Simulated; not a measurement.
# P: scans of the energy surface, part 2 of 2

The task, for P: follow an axial (c/a) deformation at fixed volume and map the energy as atom 1 (P) is pushed off its site.

DFT PBEsol+D3(BJ), scalar-relativistic, plane waves, PAW.

### Step 13. The undisturbed cell

Contents of input.yaml:

```yaml
crystal:
  lattice:
    - [0.0, -4.7931482859, 0.0]
    - [-3.3912676861, 0.0, 3.3923431243]
    - [-3.3912676861, 0.0, -3.3923431243]
  atoms:
    - { symbol: P, position: [0.75, 0.00869334, 0.49130666] }
    - { symbol: P, position: [0.25, 0.50869334, 0.49130666] }
    - { symbol: P, position: [0.75, 0.50869334, 0.99130666] }
    - { symbol: P, position: [0.25, 0.00869334, 0.99130666] }
    - { symbol: P, position: [0.75, 0.99130666, 0.00869334] }
    - { symbol: P, position: [0.25, 0.49130666, 0.00869334] }
    - { symbol: P, position: [0.75, 0.49130666, 0.50869334] }
    - { symbol: P, position: [0.25, 0.99130666, 0.50869334] }
basis:
  ecutwfc: 420
kpoints:
  mp_grid: { grid: [12, 12, 12] }
hamiltonian:
  xc: pbesol
  dispersion: d3bj
scf:
  occupations: { method: gaussian, width: 0.15 }
output:
  forces: true
  stress: true
  eigenvalues: true
  write_density: true
  write_potential: true
  elf: true
  volumetric_format: npy
```

Run with:

```sh
$ dft run input.yaml --threads 1 --pin off --max-ram 2560MiB --backend cpu --events-out ev --progress --plain --runs-dir out
```

Output, cut to the lines that bear on the results:

```text
Warning: RAYON_NUM_THREADS=1 ignored (pool sized by the plan → 1); use --threads N
[...]
Pseudopotentials: kind: paw
Pseudopotential: P, paw, valence charge 5, recommended cutoff 420 eV (normal), P.paw
Functional definition: PBEsol
[...]
Crystal: 8 atoms, lattice volume = 110.284 Å³
Basis set: ecut = 420 eV, 2109 PW (Γ), exchange–correlation on 72×72×72 points (8 copies of the dense FFT grid, shifted against one another)
Bands: 28, of which v1, the nominal top of the filled ones, is band 20 counted from 1 (19 counted from 0)
Symmetry: 32 space group operations
Space group: Imma (ITA 74), of the structure as read, at distance tolerance 4.8e-5 Å
k-points: 301 of 1728
[...]
SCF iter   1: F=—  HF=-5923.753130 eV  |F-HF|=—  |Δ(HF+E_count)|=         —  Δρ=1.91e-3  dr2=1.72e-3  ethr=1.77e-3  ⟨swp⟩=8.6  Hψ=50843  notcnv=0
[...]
SCF iter   6: F=-5923.753304 eV  HF=-5923.753304 eV  |F-HF|=6.37e-11  |Δ(HF+E_count)|=   2.56e-9  Δρ=4.11e-7  dr2=1.86e-10  ethr=1.05e-11  ⟨swp⟩=8.4  Hψ=49898  notcnv=0
[...]
SCF converged after 6 iterations
Free energy (F): -5923.753304 eV
[...]
E sigma→0 (E₀):  -5923.740152 eV
Entropy (-TS):   -0.026304 eV (-3.288 meV/atom)
Fermi energy:    11.934313 eV
[...]
--- Forces (eV/Å), atoms counted from 1 ---
  atom   1  P      0.00000000    -0.00000000     0.03699621
  atom   2  P     -0.00000000     0.00000000     0.03699621
  atom   3  P      0.00000000     0.00000000     0.03699621
  atom   4  P      0.00000000     0.00000000     0.03699621
  atom   5  P      0.00000000    -0.00000000    -0.03699621
  atom   6  P     -0.00000000    -0.00000000    -0.03699621
  atom   7  P     -0.00000000     0.00000000    -0.03699621
  atom   8  P     -0.00000000     0.00000000    -0.03699621
[...]
--- Stress (GPa, compression-positive) ---
       -0.111553       0.000000       0.000000
        0.000000       0.126902       0.000000
        0.000000       0.000000      -0.105749
  P = ⅓ Tr σ = -0.0301 GPa (-0.301 kbar)
--- Band table (eV; the first three rows and the last of 301) ---
[... band rows left out ...]
[...]
```

Run time: 32 s. Hardware: 1 thread of Intel Xeon 6975P-C (Granite Rapids), shared host; peak memory 0.86 GiB.

Density in a lattice plane of the grid's cell (edges 4.79 and 4.80 Å, at 0.009 of the third edge), which holds P.

Ten even steps from '0' (0.04 e/Å³) to '9' (0.75 e/Å³):
```
678962126987668974247986
457886668875456888788865
334689998643334578887543
223578987532222456765422
122467876422112345554321
223578987532222456765422
334689998643334678887643
456887678865456888788865
678962126987678973237987
779951015997779951015997
668974247986678962126987
456888788865457886668875
334578887543334689998643
222456765422223578987532
112345554321122467876422
222456765422223578987532
334678887643334689998643
456888788865456887678865
678973237987678962126987
779951015997779951015997
```
Columns run along the first of these edges and rows up along the second, over one cell in 24 and 20 even steps from the bottom left corner. Atoms in the plane (fractional): P at (0.75, 0.49), P at (0.25, 0.99), P at (0.75, 0.01), P at (0.25, 0.51).

ELF in the same plane.

Ten even steps from ' ' (0.00) to '@' (0.86):
```
%%@@@@##::      ::##@@@@%%@@@@%%==..  ..==%%@@@@
**##%%%%++------++%%%%##**##%%%%##**++**##%%%%##
==++**##%%%%%%%%%%##**++====**##%%@@@@@@%%##**==
::--==##%%@@@@@@%%##==--::::==**##%%@@%%##**==::
..::==**%%@@@@@@%%**==::....::==**##%%##**==::..
::--==##%%@@@@@@%%##==--::::==**##%%@@%%##**==::
==++**##%%%%@@%%%%##**++====**##%%@@@@@@%%##**==
**##%%%%**==--==**%%%%##**##%%%%##++++++##%%%%##
%%@@@@%%::      ::%%@@@@%%@@@@%%==      ==%%@@@@
@@@@@@%%::      ::%%@@@@@@@@@@%%..      ..%%@@@@
%%@@@@%%==..  ..==%%@@@@%%@@@@##::      ::##@@@@
**##%%%%##**++**##%%%%##**##%%%%++------++%%%%##
====**##%%@@@@@@%%##**====++**##%%%%%%%%%%##**++
::::==**##%%@@%%##**==::::--==##%%@@@@@@%%##==--
....::==**##%%##**==::....::==**%%@@@@@@%%**==::
::::==**##%%@@%%##**==::::--==##%%@@@@@@%%##==--
====**##%%@@@@@@%%##**====++**##%%%%@@%%%%##**++
**##%%%%##++++++##%%%%##**##%%%%**==--==**%%%%##
%%@@@@%%==      ==%%@@@@%%@@@@%%::      ::%%@@@@
@@@@@@%%..      ..%%@@@@@@@@@@%%::      ::%%@@@@
```
Columns run along the first of these edges and rows up along the second, over one cell in 24 and 20 even steps from the bottom left corner. Atoms in the plane (fractional): P at (0.75, 0.49), P at (0.25, 0.99), P at (0.75, 0.01), P at (0.25, 0.51).

Both are smooth fields of the valence electrons: close to the nuclei they are not physical.

The highest ELF values outside the cores: 0.88 on the P–P line, 0.8 Å from P.

The cell is repeated 4 times, 8 atoms in all. Reference values: F = -5923.7533 eV; pressure -0.03 GPa; largest force 0.037 eV/Å; gap on the mesh none (metal).

### Step 14. The scan: moving one atom along a line

Atom 1 (P) is moved by x along the Cartesian unit vector (0.732, 0.000, 0.681); the cell and all other atoms stay fixed. Forces below are components along that vector, summed over the moved atoms. In a periodic cell its images move with it.

### Step 15. x = -0.450 Å

input.yaml, as its differences from that of step 13:

```diff
@@ -6,3 +6,3 @@
   atoms:
-    - { symbol: P, position: [0.75, 0.00869334, 0.49130666] }
+    - { symbol: P, position: [0.75, 0.0120709325, 0.5850606778] }
     - { symbol: P, position: [0.25, 0.50869334, 0.49130666] }
@@ -27,5 +27 @@
   eigenvalues: true
-  write_density: true
-  write_potential: true
-  elf: true
-  volumetric_format: npy
```

Run with:

```sh
$ dft run input.yaml --threads 1 --pin off --max-ram 2560MiB --backend cpu --events-out ev --progress --plain --runs-dir out
```

Output, cut to the lines that bear on the results:

```text
Warning: RAYON_NUM_THREADS=1 ignored (pool sized by the plan → 1); use --threads N
[...]
[... 3 set-up lines as earlier in the session ...]
[...]
Crystal: 8 atoms, lattice volume = 110.284 Å³
Basis set: ecut = 420 eV, 2109 PW (Γ), exchange–correlation on 72×72×72 points (8 copies of the dense FFT grid, shifted against one another)
Bands: 28, of which v1, the nominal top of the filled ones, is band 20 counted from 1 (19 counted from 0)
Symmetry: 2 space group operations
Space group: Pm (ITA 6), of the structure as read, at distance tolerance 4.8e-5 Å
k-points: 518 of 1728 (time reversal used)
[...]
SCF iter   1: F=—  HF=-5923.138061 eV  |F-HF|=—  |Δ(HF+E_count)|=         —  Δρ=3.56e-3  dr2=1.87e-2  ethr=1.77e-3  ⟨swp⟩=8.2  Hψ=88079  notcnv=0
[...]
SCF iter   6: F=-5923.134120 eV  HF=-5923.134120 eV  |F-HF|=1.37e-8  |Δ(HF+E_count)|=   6.70e-8  Δρ=4.02e-6  dr2=2.80e-8  ethr=2.50e-10  ⟨swp⟩=9.4  Hψ=69893  notcnv=0
[...]
SCF converged after 6 iterations
Free energy (F): -5923.134120 eV
[...]
E sigma→0 (E₀):  -5923.122434 eV
Entropy (-TS):   -0.023373 eV (-2.922 meV/atom)
Fermi energy:    11.964844 eV
[...]
--- Forces (eV/Å), atoms counted from 1 ---
  atom   1  P      2.61373737     0.00000000     2.72226970
  atom   2  P     -0.33579841     0.00000000    -0.37513357
  atom   3  P     -0.42826729     0.00000000    -0.41939067
  atom   4  P     -0.46025147     0.00000000    -0.47135334
  atom   5  P     -1.61905501     0.00000000    -1.69199252
  atom   6  P      0.36434497     0.00000000     0.33029022
  atom   7  P     -0.05523319     0.00000000    -0.07366951
  atom   8  P     -0.07946336     0.00000000    -0.02101622
[...]
--- Stress (GPa, compression-positive) ---
        4.474242       0.000000       4.071942
        0.000000       0.718951       0.000000
        4.071942       0.000000       4.808792
  P = ⅓ Tr σ = 3.3340 GPa (33.340 kbar)
--- Band table (eV; the first three rows and the last of 518) ---
[... band rows left out ...]
[...]
```

Wall time 67 s (1 thread of Intel Xeon 6975P-C (Granite Rapids), shared host); peak memory 1.3 GiB.

### Step 16. At x = 0.360 Å

input.yaml, as its differences from that of step 15:

```diff
@@ -6,3 +6,3 @@
   atoms:
-    - { symbol: P, position: [0.75, 0.0120709325, 0.5850606778] }
+    - { symbol: P, position: [0.75, 0.005991266, 0.4163034457] }
     - { symbol: P, position: [0.25, 0.50869334, 0.49130666] }
```

Run with:

```sh
$ dft run input.yaml --threads 1 --pin off --max-ram 2560MiB --backend cpu --events-out ev --progress --plain --runs-dir out
```

Output, cut to the lines that bear on the results:

```text
Warning: RAYON_NUM_THREADS=1 ignored (pool sized by the plan → 1); use --threads N
[...]
[... 3 set-up lines as earlier in the session ...]
[...]
Crystal: 8 atoms, lattice volume = 110.284 Å³
Basis set: ecut = 420 eV, 2109 PW (Γ), exchange–correlation on 72×72×72 points (8 copies of the dense FFT grid, shifted against one another)
Bands: 28, of which v1, the nominal top of the filled ones, is band 20 counted from 1 (19 counted from 0)
[... 2 set-up lines as earlier in the session ...]
k-points: 518 of 1728 (time reversal used)
[...]
SCF iter   1: F=—  HF=-5923.014805 eV  |F-HF|=—  |Δ(HF+E_count)|=         —  Δρ=3.75e-3  dr2=2.57e-2  ethr=1.77e-3  ⟨swp⟩=8.3  Hψ=89086  notcnv=0
[...]
SCF iter   6: F=-5923.009634 eV  HF=-5923.009634 eV  |F-HF|=1.14e-8  |Δ(HF+E_count)|=   3.21e-8  Δρ=3.53e-6  dr2=2.17e-8  ethr=2.50e-10  ⟨swp⟩=9.4  Hψ=71601  notcnv=0
[...]
SCF converged after 6 iterations
Free energy (F): -5923.009634 eV
[...]
E sigma→0 (E₀):  -5922.998770 eV
Entropy (-TS):   -0.021728 eV (-2.716 meV/atom)
Fermi energy:    12.024047 eV
[...]
--- Forces (eV/Å), atoms counted from 1 ---
  atom   1  P     -4.15257297     0.00000000    -3.80519042
  atom   2  P      0.05841136     0.00000000    -0.05916431
  atom   3  P      0.39961125     0.00000000     0.18564694
  atom   4  P      0.37371496     0.00000000     0.25452289
  atom   5  P      2.94297002     0.00000000     2.90082751
  atom   6  P      0.01814532     0.00000000     0.09989485
  atom   7  P      0.21130989     0.00000000     0.19312793
  atom   8  P      0.14839707     0.00000000     0.23031749
[...]
--- Stress (GPa, compression-positive) ---
        6.255132       0.000000       5.529702
        0.000000       0.979782       0.000000
        5.529703       0.000000       6.218325
  P = ⅓ Tr σ = 4.4844 GPa (44.844 kbar)
--- Band table (eV; the first three rows and the last of 518) ---
[... band rows left out ...]
[...]
```

It took 70 s on 1 thread of Intel Xeon 6975P-C (Granite Rapids), shared host; peak memory 1.4 GiB.

### Step 17. At x = -0.270 Å

input.yaml, as its differences from that of step 16:

```diff
@@ -6,3 +6,3 @@
   atoms:
-    - { symbol: P, position: [0.75, 0.005991266, 0.4163034457] }
+    - { symbol: P, position: [0.75, 0.0107198955, 0.5475590707] }
     - { symbol: P, position: [0.25, 0.50869334, 0.49130666] }
@@ -27 +27,5 @@
   eigenvalues: true
+  write_density: true
+  write_potential: true
+  elf: true
+  volumetric_format: npy
```

Run with:

```sh
$ dft run input.yaml --threads 1 --pin off --max-ram 2560MiB --backend cpu --events-out ev --progress --plain --runs-dir out
```

Output, cut to the lines that bear on the results:

```text
Warning: RAYON_NUM_THREADS=1 ignored (pool sized by the plan → 1); use --threads N
[...]
[... 3 set-up lines as earlier in the session ...]
[...]
Crystal: 8 atoms, lattice volume = 110.284 Å³
Basis set: ecut = 420 eV, 2109 PW (Γ), exchange–correlation on 72×72×72 points (8 copies of the dense FFT grid, shifted against one another)
Bands: 28, of which v1, the nominal top of the filled ones, is band 20 counted from 1 (19 counted from 0)
[... 2 set-up lines as earlier in the session ...]
k-points: 518 of 1728 (time reversal used)
[...]
SCF iter   1: F=—  HF=-5923.565599 eV  |F-HF|=—  |Δ(HF+E_count)|=         —  Δρ=2.61e-3  dr2=6.40e-3  ethr=1.77e-3  ⟨swp⟩=8.3  Hψ=88023  notcnv=0
[...]
SCF iter   6: F=-5923.564596 eV  HF=-5923.564596 eV  |F-HF|=6.83e-9  |Δ(HF+E_count)|=   1.56e-8  Δρ=2.41e-6  dr2=1.29e-8  ethr=2.50e-10  ⟨swp⟩=11.8  Hψ=97048  notcnv=0
[...]
SCF converged after 6 iterations
Free energy (F): -5923.564596 eV
[...]
E sigma→0 (E₀):  -5923.551204 eV
Entropy (-TS):   -0.026785 eV (-3.348 meV/atom)
Fermi energy:    11.923002 eV
[...]
--- Forces (eV/Å), atoms counted from 1 ---
  atom   1  P      1.00792452     0.00000000     1.01633597
  atom   2  P     -0.28179195     0.00000000    -0.25183819
  atom   3  P     -0.32268979     0.00000000    -0.25097360
  atom   4  P     -0.34390239     0.00000000    -0.30039348
  atom   5  P     -0.36903800     0.00000000    -0.40897543
  atom   6  P      0.30072788     0.00000000     0.23582871
  atom   7  P      0.00393556     0.00000000    -0.03280264
  atom   8  P      0.00483822     0.00000000    -0.00718266
[...]
--- Stress (GPa, compression-positive) ---
        1.089981       0.000000       1.278144
        0.000000       0.014531       0.000000
        1.278144       0.000000       1.068719
  P = ⅓ Tr σ = 0.7244 GPa (7.244 kbar)
--- Band table (eV; the first three rows and the last of 518) ---
[... band rows left out ...]
[...]
```

Run time: 90 s. Hardware: 1 thread of Intel Xeon 6975P-C (Granite Rapids), shared host; peak memory 1.3 GiB.

Density in a lattice plane of the grid's cell (edges 4.79 and 4.80 Å, at 0.009 of the third edge), which holds P.

Ten even steps from '0' (0.04 e/Å³) to '9' (0.84 e/Å³):
```
567852125876567863236876
446776567764445787778754
234678887643234579997543
223467876432223468986432
122456765422123468986432
223467876432224689998642
334678887643345777777754
556776567765557863236875
668852125886668841014886
668851015886668862126886
457863236875456776567765
345777777754334567776543
223567876532222345654322
112345654321111234443211
112244544221111234443211
112345654321112356665321
233567776533234577877543
445777677754446776567764
567863236876568852125886
678841014887668841014886
```
Columns run along the first of these edges and rows up along the second, over one cell in 24 and 20 even steps from the bottom left corner. Atoms in the plane (fractional): P at (0.75, 0.55), P at (0.25, 0.99), P at (0.75, 0.01), P at (0.25, 0.51).

ELF in the same plane.

Ten even steps from '0' (0.00) to '9' (0.87):
```
889720002798889730003798
678853335887667765556776
346788888764345789998754
224689998642224689998642
123689998632124789998742
334689998643345789998754
556788888765567765556776
778863336887788730003788
899830003899899710001799
899820002899899830003899
789841014898788874347888
568876567886567888888876
346789998764334678887643
124678987642112467776421
112567876521112467876421
224678987642235789998753
456788988765457899899875
778875557887778874347887
899840004899899830003899
999810001899999720002799
```
Columns run along the first of these edges and rows up along the second, over one cell in 24 and 20 even steps from the bottom left corner. Atoms in the plane (fractional): P at (0.75, 0.55), P at (0.25, 0.99), P at (0.75, 0.01), P at (0.25, 0.51).

Both are smooth fields of the valence electrons: close to the nuclei they are not physical.

The highest ELF values outside the cores: 0.90 on the P–P line, 0.8 Å from P; 0.88 in the shell around P, 0.8 Å from P.

### Step 18. Results of the scan

The scan, with free energies counted from the undisturbed cell:

```csv
x (Å),ΔE (meV/cell),force on the moved atoms (eV/Å),pressure (GPa)
-0.450,619.2,3.768,3.3
-0.270,188.7,1.430,0.7
0.000,0.0,0.025,0.0
0.360,743.7,-5.632,4.5
```

### Step 19. Summary of results

What follows sums up all 2 parts.

```
                                                                                       quantity                        value
                                                   highest point (axial (c/a) deformation path)  282.0 meV/atom at ρ = 1.300
force constant along x, from the points at -0.270, 0 and 0.360 Å (moving one atom along a line)                   9.71 eV/Å²
```

**Reading.** Axial (c/a) deformation path: the undisturbed cell stays the lowest of the sampled points. No sampled point inside the path is a dip, apart from those named. Moving one atom along a line: the restoring force grows by 9.71 eV/Å per Å near the site; for the mass of P against a rigid frame that is a vibration of about 292 cm⁻¹. The step of 0.36 Å is wide, so anharmonic terms mix in. No sampled point lies below the undisturbed cell.
